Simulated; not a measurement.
**SiBr2F2: single points with varied inputs**

How do the results and run time of SiBr2F2 respond when the settings are drawn wide?

Computed with an electronic-structure code, Gaussian basis. Level: the settings change from run to run.

### 1 The relaxed structure

The geometry comes from an earlier relaxation with PBE0-D4 in a triple-zeta def2 set; it is a stationary point.

SMILES `F[Si](F)(Br)Br`, 5 atoms, charge 0, spin multiplicity 1.

Atoms are counted from 1 here; the program's logs count them from 0.

Bond lengths: F1–Si2 1.573 Å, Si2–F3 1.573 Å, Si2–Br4 2.174 Å, Si2–Br5 2.174 Å. Angles: F1–Si2–F3 107.4°, F1–Si2–Br4 109.2°, F1–Si2–Br5 109.2°, F3–Si2–Br4 109.2°, F3–Si2–Br5 109.2°, Br4–Si2–Br5 112.5°.

### 2 B97/def2-SVP

Input file in.yaml:

```yaml
crystal:
  periodic: [false, false, false]
  atoms:
    - {symbol: F, position_ang: [1.354180, -0.946026, -0.143233]}
    - {symbol: Si, position_ang: [0.048932, -0.092011, 0.060367]}
    - {symbol: F, position_ang: [-0.599571, -0.540742, 1.421451]}
    - {symbol: Br, position_ang: [-1.336542, -0.506429, -1.562346]}
    - {symbol: Br, position_ang: [0.582902, 2.011408, 0.182360]}
basis:
  gaussian: {orbitals: def2-SVP}
hamiltonian: {xc: {name: B97}}
```

Run with:

```bash
dft run in.yaml --threads 4 --pin off --events-out ev --progress --plain --max-ram 10444MiB
```

Log:

```text
Functional definition: B97
  name "B97"
  cite "Becke, J. Chem. Phys. 107, 8554 (1997) doi:10.1063/1.475007"
  parameter cx = 0.1943
  parameter cx0 = 0.8094
  parameter cx1 = 0.5073
  parameter cx2 = 0.7481
  parameter css0 = 0.1737
  parameter css1 = 2.3487
  parameter css2 = -2.4868
  parameter cos0 = 0.9454
  parameter cos1 = 0.7471
  parameter cos2 = -4.5961
  exchange = spin_sum(e_x_unif_s*poly(b97_u_x, cx0, cx1, cx2)) + cx*exact_x
  correlation = spin_sum(e_c_pw_same_spin*poly(b97_u_same, css0, css1, css2))
      + integral(e_c_pw_opposite_spin*poly(b97_u_opposite, cos0, cos1, cos2))
1024 factors; integrals over basis functions are off by at most 7.0e-4 eV
mean field evaluation 1: about -153373.5865 eV, gradient 4.1e1 eV
mean field evaluation 2: about -153369.6787 eV, gradient 6.6e1 eV
mean field evaluation 4: about -153376.1527 eV, gradient 1.1e0 eV
mean field evaluation 8: about -153376.1630 eV, gradient 1.0e-1 eV
mean field evaluation 16: about -153376.1630 eV, gradient 4.8e-5 eV
mean field -153376.16298971 eV, -5636.4700277746 hartree, gradient 4.8e-5 eV, S^2 0.000000; 0 other end points of the search recorded, 0 dependent functions left out
reference -153376.16300604 eV, -5636.4700283748 hartree; 51, 51 occupied and 59, 59 virtual orbitals, 1024 factors
Total energy: -153376.16300604 eV, -5636.4700283748 hartree
```

Run time: 3 s. Hardware: 4 threads of Arm Neoverse V1, shared host; peak memory 0.31 GiB.

### 3 wB97X/def2-SVPD

This run has unrestricted orbitals, atoms shaken by 0.08 Å.

Input file in.yaml:

```yaml
crystal:
  periodic: [false, false, false]
  atoms:
    - {symbol: F, position_ang: [1.316611, -0.893883, -0.098146]}
    - {symbol: Si, position_ang: [0.095516, -0.065810, 0.061201]}
    - {symbol: F, position_ang: [-0.543677, -0.539570, 1.321239]}
    - {symbol: Br, position_ang: [-1.288629, -0.599215, -1.674749]}
    - {symbol: Br, position_ang: [0.719248, 2.011136, 0.211070]}
basis:
  gaussian: {orbitals: def2-SVPD}
magnetization: {spin_polarized: true, initial_magnetization: 0}
hamiltonian: {xc: {name: wB97X}}
output: {forces: true}
```

Same command.

Log:

```text
Functional definition: wB97X
  name "wB97X"
  cite "Chai & Head-Gordon, J. Chem. Phys. 128, 084106 (2008) doi:10.1063/1.2834918"
  cite "Becke, J. Chem. Phys. 107, 8554 (1997) doi:10.1063/1.475007"
  parameter omega = 0.3/bohr
  parameter cx = 0.157706
  parameter cx1 = 0.726479
  parameter cx2 = 1.04760
  parameter cx3 = -5.70635
  parameter cx4 = 13.2794
  parameter css1 = -4.33879
  parameter css2 = 18.2308
  parameter css3 = -31.7430
  parameter css4 = 17.2901
  parameter cos1 = 2.37031
  parameter cos2 = -11.3995
  parameter cos3 = 6.58405
  parameter cos4 = -3.78132
  # The coefficients of nought are those of the uniform gas.
  exchange = spin_sum(e_x_unif_sr(omega)*poly(b97_u_x, 1 - cx, cx1, cx2, cx3, cx4)) + cx*exact_x_sr(omega)
      + exact_x_lr(omega)
  correlation = spin_sum(e_c_pw_same_spin*poly(b97_u_same, 1, css1, css2, css3, css4))
      + integral(e_c_pw_opposite_spin*poly(b97_u_opposite, 1, cos1, cos2, cos3, cos4))
1458 factors; integrals over basis functions are off by at most 3.0e-4 eV
418 factors; integrals over basis functions are off by at most 2.0e-5 eV
mean field evaluation 1: about -153382.9455 eV, gradient 3.1e1 eV
mean field evaluation 2: about -153383.0735 eV, gradient 3.3e1 eV
mean field evaluation 4: about -153386.1678 eV, gradient 7.2e-1 eV
mean field evaluation 8: about -153386.1863 eV, gradient 4.3e-2 eV
mean field evaluation 16: about -153386.1864 eV, gradient 8.9e-5 eV
mean field -153386.18635425 eV, -5636.8383796275 hartree, gradient 2.3e-5 eV, S^2 0.000000; 0 other end points of the search recorded, 0 dependent functions left out
the calculation of the forces begins
reference -153386.18630157 eV, -5636.8383776913 hartree; 51, 51 occupied and 101, 101 virtual orbitals, 1458 factors
Total energy: -153386.18630157 eV, -5636.8383776913 hartree
Atom 0 at     1.316611    -0.893883    -0.098146 Å, force     5.384516    -3.493039    -0.951228 eV/Å
Atom 1 at     0.095516    -0.065810     0.061201 Å, force    -3.105466     4.336648    -4.971886 eV/Å
Atom 2 at    -0.543677    -0.539570     1.321239 Å, force    -2.846105    -1.540593     5.008601 eV/Å
Atom 3 at    -1.288629    -0.599215    -1.674749 Å, force     0.776135     0.554207     1.011158 eV/Å
Atom 4 at     0.719248     2.011136     0.211070 Å, force    -0.209079     0.142776    -0.096645 eV/Å
Dipole moment:     0.033640     0.144512     0.026276 e Å
```

It took 13 s on 4 threads of Arm Neoverse V1, shared host; peak memory 1 GiB.

Largest force 7.292 eV/Å, dipole 0.72 D, ⟨S²⟩ 0.000.

### 4 BHLYP/pcseg-2

Options: a grid of angular degree 47.

Input file in.yaml:

```yaml
crystal:
  periodic: [false, false, false]
  atoms:
    - {symbol: F, position_ang: [1.354180, -0.946026, -0.143233]}
    - {symbol: Si, position_ang: [0.048932, -0.092011, 0.060367]}
    - {symbol: F, position_ang: [-0.599571, -0.540742, 1.421451]}
    - {symbol: Br, position_ang: [-1.336542, -0.506429, -1.562346]}
    - {symbol: Br, position_ang: [0.582902, 2.011408, 0.182360]}
basis:
  gaussian: {orbitals: pcseg-2, final_grid: {core_spheres: 20, valence_spheres: 16, degree: 47}}
hamiltonian: {xc: {name: BHLYP}}
```

Launched as before.

Log:

```text
Functional definition: BHLYP
  name "BHLYP"
  cite "Becke, J. Chem. Phys. 98, 1372 (1993) doi:10.1063/1.464304"
  cite "Becke, Phys. Rev. A 38, 3098 (1988) doi:10.1103/PhysRevA.38.3098"
  cite "Lee, Yang & Parr, Phys. Rev. B 37, 785 (1988) doi:10.1103/PhysRevB.37.785"
  parameter a = 0.5
  exchange = (1 - a)*b88_x + a*exact_x
  correlation = lyp_c
1484 factors; their error is unknown
mean field evaluation 1: about -153408.7371 eV, gradient 4.2e1 eV
mean field evaluation 2: about -153407.8988 eV, gradient 5.1e1 eV
mean field evaluation 4: about -153411.2593 eV, gradient 6.0e-1 eV
mean field evaluation 8: about -153412.8281 eV, gradient 9.3e-1 eV
mean field evaluation 16: about -153412.8286 eV, gradient 4.2e-5 eV
mean field -153412.82861241 eV, -5637.8174645558 hartree, gradient 4.2e-5 eV, S^2 0.000000; 0 other end points of the search recorded, 0 dependent functions left out
reference -153412.82877007 eV, -5637.8174703499 hartree; 51, 51 occupied and 129, 129 virtual orbitals, 1484 factors
Total energy: -153412.82877007 eV, -5637.8174703499 hartree
```

Run time: 4.1 s. Hardware: 4 threads of Arm Neoverse V1, shared host; peak memory 0.56 GiB.

### 5 RPA/aug-cc-pVTZ

Set apart from the defaults: unrestricted orbitals, coordinates scaled by 1.25.

Input file in.yaml:

```yaml
crystal:
  periodic: [false, false, false]
  atoms:
    - {symbol: F, position_ang: [1.692725, -1.182532, -0.179041]}
    - {symbol: Si, position_ang: [0.061165, -0.115014, 0.075459]}
    - {symbol: F, position_ang: [-0.749464, -0.675927, 1.776814]}
    - {symbol: Br, position_ang: [-1.670678, -0.633036, -1.952932]}
    - {symbol: Br, position_ang: [0.728627, 2.514260, 0.227950]}
basis:
  gaussian: {orbitals: aug-cc-pVTZ}
magnetization: {spin_polarized: true, initial_magnetization: 0}
hamiltonian: {xc: {name: HF}}
correlation: {method: rpa}
```

The command is unchanged.

Log:

```text
Functional definition: HF
  name "HF"
  cite "Fock, Z. Phys. 61, 126 (1930) doi:10.1007/BF01340294"
  parent pbe
  exchange = exact_x
  correlation = 0
1622 factors; integrals over basis functions are off by at most 1.0e-3 eV
mean field evaluation 1: about -153271.9372 eV, gradient 3.3e1 eV
mean field evaluation 2: about -153271.9386 eV, gradient 3.3e1 eV
mean field evaluation 4: about -153276.7558 eV, gradient 2.1e0 eV
mean field evaluation 8: about -153276.8243 eV, gradient 9.9e-2 eV
mean field evaluation 16: about -153276.8920 eV, gradient 5.9e-1 eV
mean field evaluation 32: about -153276.7432 eV, gradient 1.9e0 eV
mean field evaluation 64: about -153271.9372 eV, gradient 3.3e1 eV
mean field -153276.95918461 eV, -5632.8243551800 hartree, gradient 3.0e-6 eV, S^2 0.499793; 8 other end points of the search recorded, 0 dependent functions left out
25 core orbitals not correlated: weight in the atoms' cores, before any rotation towards them, 1.000 or more for the frozen orbitals, at most 0.000 for the correlated occupied ones
reference -153276.95918461 eV, -5632.8243551800 hartree; 26, 26 occupied and 209, 209 virtual orbitals, 1622 factors
Total energy: -153310.72369915 eV, -5634.0651782027 hartree
```

Run time: 61 s. Hardware: 4 threads of Arm Neoverse V1, shared host; peak memory 1.2 GiB.

⟨S²⟩ 0.500. The spin excess of 0.50 shows a contaminated determinant.

### 6 HSE06/def2-TZVPD

This run has D4 dispersion.

Input file in.yaml:

```yaml
crystal:
  periodic: [false, false, false]
  atoms:
    - {symbol: F, position_ang: [1.354180, -0.946026, -0.143233]}
    - {symbol: Si, position_ang: [0.048932, -0.092011, 0.060367]}
    - {symbol: F, position_ang: [-0.599571, -0.540742, 1.421451]}
    - {symbol: Br, position_ang: [-1.336542, -0.506429, -1.562346]}
    - {symbol: Br, position_ang: [0.582902, 2.011408, 0.182360]}
basis:
  gaussian: {orbitals: def2-TZVPD}
hamiltonian: {xc: {name: HSE06}, dispersion: d4}
output: {forces: true}
```

Launched as before.

Log:

```text
Functional definition: HSE06
  name "HSE06"
  cite "Heyd, Scuseria & Ernzerhof, J. Chem. Phys. 118, 8207 (2003) doi:10.1063/1.1564060"
  cite "Krukau, Vydrov, Izmaylov & Scuseria, J. Chem. Phys. 125, 224106 (2006) doi:10.1063/1.2404663"
  cite "Heyd & Scuseria, J. Chem. Phys. 120, 7274 (2004) doi:10.1063/1.1668634"
  cite "Ernzerhof & Perdew, J. Chem. Phys. 109, 3313 (1998) doi:10.1063/1.476928"
  cite "Perdew, Burke & Ernzerhof, Phys. Rev. Lett. 77, 3865 (1996) doi:10.1103/PhysRevLett.77.3865"
  parent pbe
  parameter a = 0.25
  parameter omega = 0.11/bohr
  # The whole range is PBE's own exchange, as in plane waves. The composition of these papers is wPBEh.
  exchange = pbe_x - a*pbe_x_sr(omega) + a*exact_x_sr(omega)
  correlation = pbe_c
1634 factors; their error is unknown
73 factors; integrals over basis functions are off by at most 8.6e-5 eV
mean field evaluation 1: about -153385.2219 eV, gradient 4.4e1 eV
mean field evaluation 2: about -153380.6439 eV, gradient 7.3e1 eV
mean field evaluation 4: about -153387.7705 eV, gradient 1.3e0 eV
mean field evaluation 8: about -153388.4181 eV, gradient 6.9e-2 eV
mean field evaluation 16: about -153388.4181 eV, gradient 3.6e-5 eV
mean field -153388.41806478 eV, -5636.9203934767 hartree, gradient 3.6e-5 eV, S^2 0.000000; 0 other end points of the search recorded, 0 dependent functions left out
the calculation of the forces begins
reference -153388.41812711 eV, -5636.9203957674 hartree; 51, 51 occupied and 186, 186 virtual orbitals, 1634 factors
Total energy: -153388.57228566 eV, -5636.9260609895 hartree
Atom 0 at     1.354180    -0.946026    -0.143233 Å, force     0.013459    -0.009835    -0.000444 eV/Å
Atom 1 at     0.048932    -0.092011     0.060367 Å, force    -0.005914     0.011174    -0.010306 eV/Å
Atom 2 at    -0.599571    -0.540742     1.421451 Å, force    -0.005446    -0.006028     0.014586 eV/Å
Atom 3 at    -1.336542    -0.506429    -1.562346 Å, force    -0.005410    -0.003426    -0.005791 eV/Å
Atom 4 at     0.582902     2.011408     0.182360 Å, force     0.003309     0.008114     0.001955 eV/Å
Dipole moment:    -0.062240     0.123508    -0.109706 e Å
```

Run time: 7.5 s. Hardware: 4 threads of Arm Neoverse V1, shared host; peak memory 1 GiB.

Largest force 0.017 eV/Å, dipole 0.85 D.

### 7 revPBE/aug-cc-pVTZ

Options: multiplicity 3, D3(BJ) dispersion.

in.yaml: that of step 6 with these lines changed.

```diff
@@ -9,4 +9,5 @@
 basis:
-  gaussian: {orbitals: def2-TZVPD}
-hamiltonian: {xc: {name: HSE06}, dispersion: d4}
+  gaussian: {orbitals: aug-cc-pVTZ}
+magnetization: {spin_polarized: true, initial_magnetization: 2}
+hamiltonian: {xc: {name: revPBE}, dispersion: d3bj}
 output: {forces: true}
```

Same command.

Log:

```text
Functional definition: revPBE
  name "revPBE"
  cite "Zhang & Yang, Phys. Rev. Lett. 80, 890 (1998) doi:10.1103/PhysRevLett.80.890"
  cite "Perdew, Burke & Ernzerhof, Phys. Rev. Lett. 77, 3865 (1996) doi:10.1103/PhysRevLett.77.3865"
  parameter kappa = 1.245
  parameter beta = 0.06672455060314922
  exchange = pbe_x(kappa = kappa, mu = beta*pi^2/3)
  correlation = pbe_c(beta = beta)
1624 factors; their error is unknown
mean field evaluation 1: about -153388.6873 eV, gradient 4.0e1 eV
mean field evaluation 2: about -153343.9941 eV, gradient 1.1e2 eV
mean field evaluation 4: about -153393.2262 eV, gradient 6.8e0 eV
mean field evaluation 8: about -153393.4910 eV, gradient 1.8e-1 eV
mean field evaluation 16: about -153393.4678 eV, gradient 1.6e-3 eV
mean field evaluation 32: about -153391.4541 eV, gradient 9.6e0 eV
mean field evaluation 64: about -153393.0235 eV, gradient 1.7e0 eV
mean field -153393.46780365 eV, -5637.1059679572 hartree, gradient 8.9e-6 eV, S^2 2.003172; 8 other end points of the search recorded, 0 dependent functions left out
the calculation of the forces begins
reference -153393.46787229 eV, -5637.1059704799 hartree; 52, 50 occupied and 208, 210 virtual orbitals, 1624 factors
Total energy: -153393.81407332 eV, -5637.1186931331 hartree
Atom 0 at     1.354180    -0.946026    -0.143233 Å, force     1.905521    -1.459701     0.010189 eV/Å
Atom 1 at     0.048932    -0.092011     0.060367 Å, force     0.486258    -0.964799     0.857048 eV/Å
Atom 2 at    -0.599571    -0.540742     1.421451 Å, force    -0.706896    -0.917838     2.102334 eV/Å
Atom 3 at    -1.336542    -0.506429    -1.562346 Å, force    -2.939855    -1.080139    -3.391223 eV/Å
Atom 4 at     0.582902     2.011408     0.182360 Å, force     1.254972     4.422478     0.421651 eV/Å
Dipole moment:    -0.060397     0.119815    -0.106449 e Å
```

Run time: 29 s. Hardware: 4 threads of Arm Neoverse V1, shared host; peak memory 1.2 GiB.

Largest force 4.616 eV/Å, dipole 0.82 D, ⟨S²⟩ 2.003.

### 8 RPA/def2-SVP

This run has atoms shaken by 0.15 Å, a grid of angular degree 23, correlated electrons set to all, high accuracy.

Input file in.yaml:

```yaml
crystal:
  periodic: [false, false, false]
  atoms:
    - {symbol: F, position_ang: [1.441459, -0.724734, -0.270710]}
    - {symbol: Si, position_ang: [-0.139585, 0.135082, -0.087571]}
    - {symbol: F, position_ang: [-0.428537, -0.394942, 1.146209]}
    - {symbol: Br, position_ang: [-1.684396, -0.811506, -1.448157]}
    - {symbol: Br, position_ang: [0.647458, 1.868724, 0.124965]}
basis:
  gaussian: {orbitals: def2-SVP, final_grid: {core_spheres: 8, valence_spheres: 7, degree: 23}}
hamiltonian: {xc: {name: HSE06}}
correlation: {method: rpa, electrons: all}
accuracy: high
```

Launched as before.

Log:

```text
Functional definition: HSE06
  name "HSE06"
  cite "Heyd, Scuseria & Ernzerhof, J. Chem. Phys. 118, 8207 (2003) doi:10.1063/1.1564060"
  cite "Krukau, Vydrov, Izmaylov & Scuseria, J. Chem. Phys. 125, 224106 (2006) doi:10.1063/1.2404663"
  cite "Heyd & Scuseria, J. Chem. Phys. 120, 7274 (2004) doi:10.1063/1.1668634"
  cite "Ernzerhof & Perdew, J. Chem. Phys. 109, 3313 (1998) doi:10.1063/1.476928"
  cite "Perdew, Burke & Ernzerhof, Phys. Rev. Lett. 77, 3865 (1996) doi:10.1103/PhysRevLett.77.3865"
  parent pbe
  parameter a = 0.25
  parameter omega = 0.11/bohr
  # The whole range is PBE's own exchange, as in plane waves. The composition of these papers is wPBEh.
  exchange = pbe_x - a*pbe_x_sr(omega) + a*exact_x_sr(omega)
  correlation = pbe_c
2014 factors; integrals over basis functions are off by at most 4.7e-9 eV
89 factors; integrals over basis functions are off by at most 1.3e-9 eV
mean field evaluation 1: about -153354.4578 eV, gradient 4.4e1 eV
mean field evaluation 2: about -153354.6072 eV, gradient 4.4e1 eV
mean field evaluation 4: about -153357.5885 eV, gradient 8.7e0 eV
mean field evaluation 8: about -153357.7214 eV, gradient 4.4e-1 eV
mean field evaluation 16: about -153357.7219 eV, gradient 2.8e-5 eV
mean field -153357.72189964 eV, -5635.7923302144 hartree, gradient 4.6e-8 eV, S^2 0.000000; 0 other end points of the search recorded, 0 dependent functions left out
reference -153249.51164953 eV, -5631.8156768703 hartree; 51, 51 occupied and 59, 59 virtual orbitals, 2014 factors
Total energy: -153285.44764281 eV, -5633.1363002651 hartree
```

It took 5.5 s on 4 threads of Arm Neoverse V1, shared host; peak memory 0.55 GiB.

### 9 SVWN5/6-31G

Options: unrestricted orbitals.

Input file in.yaml:

```yaml
crystal:
  periodic: [false, false, false]
  atoms:
    - {symbol: F, position_ang: [1.354180, -0.946026, -0.143233]}
    - {symbol: Si, position_ang: [0.048932, -0.092011, 0.060367]}
    - {symbol: F, position_ang: [-0.599571, -0.540742, 1.421451]}
    - {symbol: Br, position_ang: [-1.336542, -0.506429, -1.562346]}
    - {symbol: Br, position_ang: [0.582902, 2.011408, 0.182360]}
basis:
  gaussian: {orbitals: 6-31G}
magnetization: {spin_polarized: true, initial_magnetization: 0}
hamiltonian: {xc: {name: SVWN5}}
```

Same command.

Log:

```text
Functional definition: SVWN5
  name "SVWN5"
  cite "Dirac, Proc. Camb. Phil. Soc. 26, 376 (1930) doi:10.1017/S0305004100016108"
  cite "Slater, Phys. Rev. 81, 385 (1951) doi:10.1103/PhysRev.81.385"
  cite "Vosko, Wilk & Nusair, Can. J. Phys. 58, 1200 (1980) doi:10.1139/p80-159"
  exchange = slater_x
  correlation = vwn5_c
1043 factors; their error is unknown
mean field evaluation 1: about -153123.7348 eV, gradient 3.0e1 eV
mean field evaluation 2: about -153113.5799 eV, gradient 6.5e1 eV
mean field evaluation 4: about -153126.9067 eV, gradient 3.0e0 eV
mean field evaluation 8: about -153126.8914 eV, gradient 1.9e-2 eV
mean field -153126.89141567 eV, -5627.3094663909 hartree, gradient 1.3e-5 eV, S^2 0.000000; 0 other end points of the search recorded, 0 dependent functions left out
reference -153126.89144725 eV, -5627.3094675514 hartree; 51, 51 occupied and 38, 38 virtual orbitals, 1043 factors
Total energy: -153126.89144725 eV, -5627.3094675514 hartree
```

Run time: 0.7 s. Hardware: 4 threads of Arm Neoverse V1, shared host.

⟨S²⟩ 0.000.

### 10 BHLYP/def2-SVPD

Options: density fitting with cc-pVTZ-jkfit.

in.yaml: that of step 9 with these lines changed.

```diff
@@ -9,4 +9,3 @@
 basis:
-  gaussian: {orbitals: 6-31G}
-magnetization: {spin_polarized: true, initial_magnetization: 0}
-hamiltonian: {xc: {name: SVWN5}}
+  gaussian: {orbitals: def2-SVPD, fitting: {mean_field: cc-pVTZ-jkfit}}
+hamiltonian: {xc: {name: BHLYP}}
```

Same command.

Log:

```text
Functional definition: BHLYP
  name "BHLYP"
  cite "Becke, J. Chem. Phys. 98, 1372 (1993) doi:10.1063/1.464304"
  cite "Becke, Phys. Rev. A 38, 3098 (1988) doi:10.1103/PhysRevA.38.3098"
  cite "Lee, Yang & Parr, Phys. Rev. B 37, 785 (1988) doi:10.1103/PhysRevB.37.785"
  parameter a = 0.5
  exchange = (1 - a)*b88_x + a*exact_x
  correlation = lyp_c
693 factors; integrals over basis functions are off by at most 2.7e-1 eV
mean field evaluation 1: about -153381.4839 eV, gradient 4.1e1 eV
mean field evaluation 2: about -153380.6880 eV, gradient 4.9e1 eV
mean field evaluation 4: about -153384.2174 eV, gradient 8.0e-1 eV
mean field evaluation 8: about -153384.2189 eV, gradient 1.0e-2 eV
mean field -153384.21889489 eV, -5636.7660768293 hartree, gradient 7.2e-5 eV, S^2 0.000000; 0 other end points of the search recorded, 0 dependent functions left out
reference -153384.21908043 eV, -5636.7660836479 hartree; 51, 51 occupied and 101, 101 virtual orbitals, 693 factors
Total energy: -153384.21908043 eV, -5636.7660836479 hartree
```

Wall time 1.9 s (4 threads of Arm Neoverse V1, shared host); peak memory 0.31 GiB.

### 11 All runs side by side

| level | charge | multiplicity | geometry | functions | energy (eV) | time |
| --- | --- | --- | --- | --- | --- | --- |
| B97/def2-SVP | 0 | 1 | relaxed | 110 | -153376.163 | 3 s |
| wB97X/def2-SVPD | 0 | 1 | shaken | 152 | -153386.186 | 13 s |
| BHLYP/pcseg-2 | 0 | 1 | relaxed | 180 | -153412.829 | 4.1 s |
| RPA/aug-cc-pVTZ | 0 | 1 | scaled | 260 | -153310.724 | 61 s |
| HSE06/def2-TZVPD | 0 | 1 | relaxed | 237 | -153388.572 | 7.5 s |
| revPBE/aug-cc-pVTZ | 0 | 3 | relaxed | 260 | -153393.814 | 29 s |
| RPA/def2-SVP | 0 | 1 | shaken | 110 | -153285.448 | 5.5 s |
| SVWN5/6-31G | 0 | 1 | relaxed | 89 | -153126.891 | 0.7 s |
| BHLYP/def2-SVPD | 0 | 1 | relaxed | 152 | -153384.219 | 1.9 s |

### 12 Results

```
                                         quantity                  value
                                             runs                      9
                                         quickest     SVWN5/6-31G, 0.7 s
                                          slowest  RPA/aug-cc-pVTZ, 61 s
spread of total energies, same state and geometry               285.9 eV
```

**Reading.** Run time spans a factor of 86, from SVWN5/6-31G to RPA/aug-cc-pVTZ. The jobs differ in tasks and options as well as level. Total energies at one charge and spin differ by 286 eV between levels, so only differences within one level mean anything. At the PBE0-D4/def2-TZVP geometry and in the same state, runs without warnings or point charges leave forces up to 0.02 eV/Å (HSE06/def2-TZVPD), against 7.3 eV/Å where the atoms were moved.
